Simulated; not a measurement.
**Ge: a listed cell, distorted in several ways**

How do energy, forces, pressure and gap of Ge change under distortions that keep the symmetry, other functionals? Each case is one self-consistent run.

Program: an electronic-structure code. Level of theory: DFT PBE, scalar-relativistic, plane waves, PAW. These are calculated values, not measurements.

1 further run of the same task is left out (set aside as unsound or not needed).

### Step 1. The structure to begin with

Symmetry: P6_3/mmc, No. 194, hexagonal system. The conventional cell has a = 3.998 Å, b = 3.998 Å, c = 6.599 Å, α = 90.00°, β = 90.00°, γ = 120.00°. Ge (site symmetry 3m) is surrounded by 4 Ge at 2.45 to 2.47 Å.

Structure file:

```cif
data_structure
_symmetry_space_group_name_H-M 'P 1'
_symmetry_Int_Tables_number 1
_cell_length_a 3.9976
_cell_length_b 3.9976
_cell_length_c 6.5994
_cell_angle_alpha 90.000
_cell_angle_beta 90.000
_cell_angle_gamma 120.000
_cell_volume 91.33
loop_
_atom_site_label
_atom_site_type_symbol
_atom_site_fract_x
_atom_site_fract_y
_atom_site_fract_z
_atom_site_occupancy
Ge1 Ge 0.66667 0.33333 0.06290 1
Ge2 Ge 0.33333 0.66667 0.56290 1
Ge3 Ge 0.66667 0.33333 0.43710 1
Ge4 Ge 0.33333 0.66667 0.93710 1
```

The structure comes from the Materials Project (structure only).

### Step 2. A change within the space group

The change: strain xx, yy, zz, yz, xz, xy = +3.9, +3.9, -5.1, +0.0, +0.0, +0.0 %; atoms moved by 0.25 Å root mean square, at most 0.25 Å.

input.yaml

```yaml
crystal:
  lattice:
    - [4.1528121014, 0.0, 0.0]
    - [-2.0764060507, 3.596440777, 0.0]
    - [0.0, 0.0, 6.2616877803]
  atoms:
    - { symbol: Ge, position: [0.6666666667, 0.3333333333, 0.0250188917] }
    - { symbol: Ge, position: [0.3333333333, 0.6666666667, 0.5250188917] }
    - { symbol: Ge, position: [0.6666666667, 0.3333333333, 0.4749811083] }
    - { symbol: Ge, position: [0.3333333333, 0.6666666667, 0.9749811083] }
basis:
  ecutwfc: 420
kpoints:
  mp_grid: { grid: [12, 12, 6] }
hamiltonian:
  xc: pbe
scf:
  occupations: { method: gaussian, width: 0.1 }
output:
  forces: true
  stress: true
  eigenvalues: true
  populations: true
```

The run is started by

```sh
$ dft run input.yaml --threads 1 --pin off --max-ram 1331MiB --backend cpu --events-out ev --progress --plain --runs-dir out
```

Log, shortened:

```text
Warning: RAYON_NUM_THREADS=1 ignored (pool sized by the plan → 1); use --threads N
[...]
Pseudopotentials: kind: paw
Pseudopotential: Ge, paw, valence charge 14, recommended cutoff 420 eV (normal), Ge.paw
Functional definition: PBE
[...]
Crystal: 4 atoms, lattice volume = 93.520 Å³
Basis set: ecut = 420 eV, 1791 PW (Γ), exchange–correlation on 60×60×90 points (8 copies of the dense FFT grid, shifted against one another)
Bands: 34, of which v1, the nominal top of the filled ones, is band 28 counted from 1 (27 counted from 0)
Symmetry: 24 space group operations
Space group: P63/mmc (ITA 194), of the structure as read, at distance tolerance 4.5e-5 Å
k-points: 76 of 864
[...]
SCF iter   1: F=—  HF=-17178.764584 eV  |F-HF|=—  |Δ(HF+E_count)|=         —  Δρ=1.86e-3  dr2=2.80e-3  ethr=1.77e-3  ⟨swp⟩=5.7  Hψ=9744  notcnv=0
[...]
SCF iter   6: F=-17178.763365 eV  HF=-17178.763365 eV  |F-HF|=3.36e-9  |Δ(HF+E_count)|=   1.51e-7  Δρ=4.31e-6  dr2=1.30e-8  ethr=1.79e-10  ⟨swp⟩=7.1  Hψ=11020  notcnv=0
[...]
SCF converged after 6 iterations
Free energy (F): -17178.763365 eV
[...]
E sigma→0 (E₀):  -17178.760234 eV
Entropy (-TS):   -0.006261 eV (-1.565 meV/atom)
Fermi energy:    8.060999 eV
[...]
--- Forces (eV/Å), atoms counted from 1 ---
  atom   1  Ge     0.00000000     0.00000000     1.59546161
  atom   2  Ge    -0.00000000    -0.00000000     1.59546161
  atom   3  Ge     0.00000000     0.00000000    -1.59546161
  atom   4  Ge    -0.00000000    -0.00000000    -1.59546161
[...]
--- Stress (GPa, compression-positive) ---
        4.154568       0.000000       0.000000
        0.000000       4.154568       0.000000
        0.000000       0.000000      -1.503642
  P = ⅓ Tr σ = 2.2685 GPa (22.685 kbar)
--- Band table (eV; the first three rows and the last of 76) ---
[...]
--- Löwdin populations: 4 sites ---
  site symbol       q [e]
     0     Ge     13.9755
     1     Ge     13.9755
     2     Ge     13.9755
     3     Ge     13.9755
  spilling = 0.001750 (of n_electrons = 56.000000)
```

Wall time 6.2 s (1 thread of an x86-64 CPU, shared host); peak memory 0.52 GiB.

Per atom:

```csv
atom,Löwdin electrons
Ge1,13.98
Ge2,13.98
Ge3,13.98
Ge4,13.98
```

### Step 3. Variant: dr2_threshold 1.0e-05

Edit input.yaml of step 2 so:

```diff
@@ -18,6 +18,6 @@
   occupations: { method: gaussian, width: 0.1 }
+  convergence: { dr2_threshold: 1.0e-05 }
 output:
   forces: true
+  eigenvalues: true
   stress: true
-  eigenvalues: true
-  populations: true
```

The run is started by

```sh
$ dft run input.yaml --threads 1 --pin off --max-ram 1331MiB --backend cpu --events-out ev --progress --plain --runs-dir out
```

Log, shortened:

```text
Warning: scf.convergence.dr2_threshold = 1e-5 eV is looser than this run's default, which is 1e-7 eV or tighter. The error in the forces grows as the threshold's square root, so leave the key out unless less accurate forces are enough
Warning: output.stress: scf.convergence.dr2_threshold = 1e-5 eV is looser than the 4e-10 eV advised for a printed stress (1e-10 eV for each atom of the cell: 4). What an SCF threshold leaves in a stress goes as its square root, and in the free energy as the threshold itself, and one [...]
Warning: RAYON_NUM_THREADS=1 ignored (pool sized by the plan → 1); use --threads N
[...]
Pseudopotentials: kind: paw
Pseudopotential: Ge, paw, valence charge 14, recommended cutoff 420 eV (normal), Ge.paw
Functional definition: PBE
[...]
Crystal: 4 atoms, lattice volume = 93.520 Å³
Basis set: ecut = 420 eV, 1791 PW (Γ), exchange–correlation on 60×60×90 points (8 copies of the dense FFT grid, shifted against one another)
Bands: 34, of which v1, the nominal top of the filled ones, is band 28 counted from 1 (27 counted from 0)
Symmetry: 24 space group operations
Space group: P63/mmc (ITA 194), of the structure as read, at distance tolerance 4.5e-5 Å
k-points: 76 of 864
[...]
SCF iter   1: F=—  HF=-17178.764584 eV  |F-HF|=—  |Δ(HF+E_count)|=         —  Δρ=1.86e-3  dr2=2.80e-3  ethr=1.77e-3  ⟨swp⟩=5.7  Hψ=9744  notcnv=0
[...]
SCF iter   6: F=-17178.763365 eV  HF=-17178.763365 eV  |F-HF|=3.26e-9  |Δ(HF+E_count)|=   1.53e-7  Δρ=4.31e-6  dr2=1.30e-8  ethr=6.35e-10  ⟨swp⟩=4.0  Hψ=8588  notcnv=0
[...]
SCF converged after 6 iterations
Free energy (F): -17178.763365 eV
[...]
E sigma→0 (E₀):  -17178.760234 eV
Entropy (-TS):   -0.006261 eV (-1.565 meV/atom)
Fermi energy:    8.060999 eV
[...]
--- Forces (eV/Å), atoms counted from 1 ---
  atom   1  Ge     0.00000000     0.00000000     1.59543700
  atom   2  Ge    -0.00000000    -0.00000000     1.59543700
  atom   3  Ge     0.00000000     0.00000000    -1.59543700
  atom   4  Ge    -0.00000000    -0.00000000    -1.59543700
[...]
--- Stress (GPa, compression-positive) ---
        4.154558       0.000000       0.000000
        0.000000       4.154558       0.000000
        0.000000       0.000000      -1.503643
  P = ⅓ Tr σ = 2.2685 GPa (22.685 kbar)
--- Band table (eV; the first three rows and the last of 76) ---
[...]
```

Wall time 5.3 s (1 thread of an x86-64 CPU, shared host); peak memory 0.52 GiB.

```csv
run,ending,energy change,pressure (GPa),gap (eV),force (eV/Å),cycles,time
step 2,converged,0,2.3,0.00,1.60,6,6.2 s
variant,converged,0.0 meV/atom,2.3,0.00,1.60,6,5.3 s
```

Energy and cycle count are those of the reference, so the change (convergence setting) left the result and the number of cycles as they were.

### Step 4. A distortion that keeps the symmetry

The change: strain xx, yy, zz, yz, xz, xy = -2.5, -2.5, -5.5, +0.0, +0.0, +0.0 %; atoms moved by 0.15 Å root mean square, at most 0.15 Å.

input.yaml

```yaml
crystal:
  lattice:
    - [3.8979660039, 0.0, 0.0]
    - [-1.948983002, 3.3757375825, 0.0]
    - [0.0, 0.0, 6.236940113]
  atoms:
    - { symbol: Ge, position: [0.6666666667, 0.3333333333, 0.085630665] }
    - { symbol: Ge, position: [0.3333333333, 0.6666666667, 0.585630665] }
    - { symbol: Ge, position: [0.6666666667, 0.3333333333, 0.414369335] }
    - { symbol: Ge, position: [0.3333333333, 0.6666666667, 0.914369335] }
basis:
  ecutwfc: 420
kpoints:
  mp_grid: { grid: [12, 12, 6] }
hamiltonian:
  xc: pbe
scf:
  occupations: { method: gaussian, width: 0.1 }
output:
  forces: true
  stress: true
  eigenvalues: true
```

The run is started by

```sh
$ dft run input.yaml --threads 1 --pin off --max-ram 1331MiB --backend cpu --events-out ev --progress --plain --runs-dir out
```

Log, shortened:

```text
Warning: RAYON_NUM_THREADS=1 ignored (pool sized by the plan → 1); use --threads N
[...]
Pseudopotentials: kind: paw
Pseudopotential: Ge, paw, valence charge 14, recommended cutoff 420 eV (normal), Ge.paw
Functional definition: PBE
[...]
Crystal: 4 atoms, lattice volume = 82.069 Å³
Basis set: ecut = 420 eV, 1641 PW (Γ), exchange–correlation on 54×54×90 points (8 copies of the dense FFT grid, shifted against one another)
Bands: 34, of which v1, the nominal top of the filled ones, is band 28 counted from 1 (27 counted from 0)
Symmetry: 24 space group operations
Space group: P63/mmc (ITA 194), of the structure as read, at distance tolerance 4.3e-5 Å
k-points: 76 of 864
[...]
SCF iter   1: F=—  HF=-17177.440774 eV  |F-HF|=—  |Δ(HF+E_count)|=         —  Δρ=1.61e-3  dr2=2.55e-3  ethr=1.77e-3  ⟨swp⟩=5.5  Hψ=9285  notcnv=0  defer=1
[...]
SCF iter   6: F=-17177.441564 eV  HF=-17177.441564 eV  |F-HF|=2.03e-8  |Δ(HF+E_count)|=   5.62e-8  Δρ=4.03e-6  dr2=9.40e-9  ethr=1.79e-10  ⟨swp⟩=7.5  Hψ=11480  notcnv=0
[...]
SCF converged after 6 iterations
Free energy (F): -17177.441564 eV
[...]
E sigma→0 (E₀):  -17177.440754 eV
Entropy (-TS):   -0.001622 eV (-0.405 meV/atom)
Fermi energy:    10.210370 eV
[...]
--- Forces (eV/Å), atoms counted from 1 ---
  atom   1  Ge    -0.00000000     0.00000000    -7.11649977
  atom   2  Ge    -0.00000000     0.00000000    -7.11649977
  atom   3  Ge    -0.00000000    -0.00000000     7.11649977
  atom   4  Ge     0.00000000    -0.00000000     7.11649977
[...]
--- Stress (GPa, compression-positive) ---
        2.761993      -0.000000      -0.000000
        0.000000       2.761993      -0.000000
       -0.000000      -0.000000      52.446765
  P = ⅓ Tr σ = 19.3236 GPa (193.236 kbar)
--- Band table (eV; the first three rows and the last of 76) ---
[...]
```

Run time: 4.2 s. Hardware: 1 thread of an x86-64 CPU, shared host; peak memory 0.51 GiB.

### Step 5. Changed: mp_grid.grid [8, 8, 4], dispersion d4

Edit input.yaml of step 4 so:

```diff
@@ -13,5 +13,6 @@
 kpoints:
-  mp_grid: { grid: [12, 12, 6] }
+  mp_grid: { grid: [8, 8, 4] }
 hamiltonian:
   xc: pbe
+  dispersion: d4
 scf:
@@ -20,3 +21,3 @@
   forces: true
+  eigenvalues: true
   stress: true
-  eigenvalues: true
```

The run is started by

```sh
$ dft run input.yaml --threads 1 --pin off --max-ram 1331MiB --backend cpu --events-out ev --progress --plain --runs-dir out
```

Log, shortened:

```text
Warning: RAYON_NUM_THREADS=1 ignored (pool sized by the plan → 1); use --threads N
[...]
Pseudopotentials: kind: paw
Pseudopotential: Ge, paw, valence charge 14, recommended cutoff 420 eV (normal), Ge.paw
Functional definition: PBE
[...]
Crystal: 4 atoms, lattice volume = 82.069 Å³
Basis set: ecut = 420 eV, 1641 PW (Γ), exchange–correlation on 54×54×90 points (8 copies of the dense FFT grid, shifted against one another)
Bands: 34, of which v1, the nominal top of the filled ones, is band 28 counted from 1 (27 counted from 0)
Symmetry: 24 space group operations
Space group: P63/mmc (ITA 194), of the structure as read, at distance tolerance 4.3e-5 Å
k-points: 30 of 256
[...]
SCF iter   1: F=—  HF=-17178.872790 eV  |F-HF|=—  |Δ(HF+E_count)|=         —  Δρ=1.68e-3  dr2=3.03e-3  ethr=1.77e-3  ⟨swp⟩=5.6  Hψ=3664  notcnv=0
[...]
SCF iter   6: F=-17178.873472 eV  HF=-17178.873472 eV  |F-HF|=8.23e-8  |Δ(HF+E_count)|=   1.47e-7  Δρ=8.26e-6  dr2=4.89e-8  ethr=1.79e-10  ⟨swp⟩=7.3  Hψ=4523  notcnv=0
[...]
SCF converged after 6 iterations
Free energy (F): -17178.873472 eV
[...]
E sigma→0 (E₀):  -17178.871066 eV
Entropy (-TS):   -0.004811 eV (-1.203 meV/atom)
Fermi energy:    10.212225 eV
[...]
--- Forces (eV/Å), atoms counted from 1 ---
  atom   1  Ge    -0.00000000     0.00000000    -7.14689628
  atom   2  Ge    -0.00000000     0.00000000    -7.14689628
  atom   3  Ge    -0.00000000    -0.00000000     7.14689628
  atom   4  Ge     0.00000000    -0.00000000     7.14689628
[...]
--- Stress (GPa, compression-positive) ---
        0.048789      -0.000000      -0.000000
        0.000000       0.048789      -0.000000
       -0.000000      -0.000000      49.441961
  P = ⅓ Tr σ = 16.5132 GPa (165.132 kbar)
--- Band table (eV; the first three rows and the last of 30) ---
[...]
```

Run time: 1.9 s. Hardware: 1 thread of an x86-64 CPU, shared host; peak memory 0.44 GiB.

```csv
run,ending,energy change,pressure (GPa),gap (eV),force (eV/Å),cycles,time
step 4,converged,0,19.3,0.00,7.12,6,4.2 s
variant,converged,-358.0 meV/atom (offset of the dispersion model),16.5,0.00,7.15,6,1.9 s
```

Changing the k-point mesh and dispersion term moves the energy by -358.0 meV/atom, and the pressure goes from 19.3 to 16.5 GPa and the largest force goes from 7.12 to 7.15 eV/Å. Cost: 1.9 s against 4.2 s.

(Continued in part 2 of 2.)
